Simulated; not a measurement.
Program: an electronic-structure code.

The input (input.yaml):

```yaml
accuracy: low
crystal:
  lattice:
    - [-2.39195, 4.142979, 6.57]
    - [4.7839, 0.0, 6.57]
    - [4.7839, 8.285958, 0.0]
  atoms:
    - { symbol: Ta, position: [0.76519607, 0.21221504, 0.14602866] }
    - { symbol: Ta, position: [0.34157611, 0.31283035, 0.10173895] }
    - { symbol: Ta, position: [0.42063543, 0.90863954, 0.04324897] }
    - { symbol: Si, position: [0.09210699, 0.93062788, 0.07895175] }
    - { symbol: Si, position: [1.02597256, 0.68229824, 0.10555828] }
    - { symbol: Si, position: [0.25610232, 0.08784579, 0.29384982] }
    - { symbol: Si, position: [0.93573553, 0.10604452, 0.36778051] }
    - { symbol: Si, position: [0.67588442, 0.99921332, 0.08857549] }
    - { symbol: Si, position: [0.08631401, 0.2824159, 0.06263784] }
    - { symbol: Ta, position: [0.79097936, 0.233997, 0.62036649] }
    - { symbol: Ta, position: [0.34667272, 0.35241377, 0.58354534] }
    - { symbol: Ta, position: [0.4332526, 0.93696666, 0.53716799] }
    - { symbol: Si, position: [0.10729082, 0.89446256, 0.65696211] }
    - { symbol: Si, position: [0.98679424, 0.68172309, 0.62946483] }
    - { symbol: Si, position: [0.24585793, 0.07708944, 0.81437492] }
    - { symbol: Si, position: [0.93799434, 0.07539265, 0.87844104] }
    - { symbol: Si, position: [0.69133859, 1.01514288, 0.5976697] }
    - { symbol: Si, position: [0.1231459, 0.19699354, 0.53631246] }
    - { symbol: Ta, position: [0.2583556, 0.74104337, 0.39595748] }
    - { symbol: Ta, position: [0.83867156, 0.85120847, 0.32807406] }
    - { symbol: Ta, position: [0.91611952, 0.44656969, 0.29688893] }
    - { symbol: Si, position: [0.58403589, 0.41989083, 0.39074812] }
    - { symbol: Si, position: [0.49855564, 0.16377796, 0.34170376] }
    - { symbol: Si, position: [0.79932552, 0.57828434, 0.53751671] }
    - { symbol: Si, position: [0.45538985, 0.58349566, 0.62998371] }
    - { symbol: Si, position: [0.19742714, 0.47057241, 0.35383699] }
    - { symbol: Si, position: [0.60212339, 0.75975308, 0.26807057] }
    - { symbol: Ta, position: [0.24935923, 0.75207062, 0.88548433] }
    - { symbol: Ta, position: [0.82270446, 0.87552614, 0.84267563] }
    - { symbol: Ta, position: [0.91255132, 0.41912435, 0.79782179] }
    - { symbol: Si, position: [0.59196955, 0.4274303, 0.88703601] }
    - { symbol: Si, position: [0.50434903, 0.16040223, 0.836732] }
    - { symbol: Si, position: [0.76672812, 0.59425725, 0.04865841] }
    - { symbol: Si, position: [0.43607553, 0.55343206, 0.12780506] }
    - { symbol: Si, position: [0.19294441, 0.46445967, 0.85018365] }
    - { symbol: Si, position: [0.60130158, 0.75236744, 0.78810377] }
basis:
  ecutwfc: 500.0
kpoints:
  mp_grid: { grid: [2, 2, 1] }
hamiltonian:
  xc: r2scan
  pseudopotentials: { kind: paw, paw: { folder: soft_1 } }
scf:
  occupations: { method: fermi_dirac, width: 0.002 }
  lower_state_search: "off"
  max_iter: 54
md:
  timestep: 2
  n_steps: 200
  ensemble: npt_langevin
  temperature: 1400.0
  initial_velocities: maxwell_boltzmann
  seed: 725158
  friction: 0.01
  pressure: 5.0
  fix_cell: [angles]
```

Command:

```bash
$ dft run input.yaml --threads 4 --pin off --max-ram 10240MiB --backend cpu --events-out ev --progress --plain --runs-dir out
```

Question: What happens?

Answer: The input was rejected before any iteration.

```
Error: invalid value for `md.fix_cell`: [angles] moves the lengths of a cell of three orthogonal vectors, or of a hexagonal pair and its axis, to one part in 10,000 — type the conventional cell (crystal.reduce_to_primitive: false), its vectors to more digits where they are rounded, or move the angles too (md.fix_cell: [])
```

The r2SCAN dynamics run behind this (36 atoms in its input) lasted 0.14 s of wall time on 4 threads of Arm Neoverse V1, with a peak memory of 0.078 GiB. The host was shared, so the time is rough. The program was a development build.
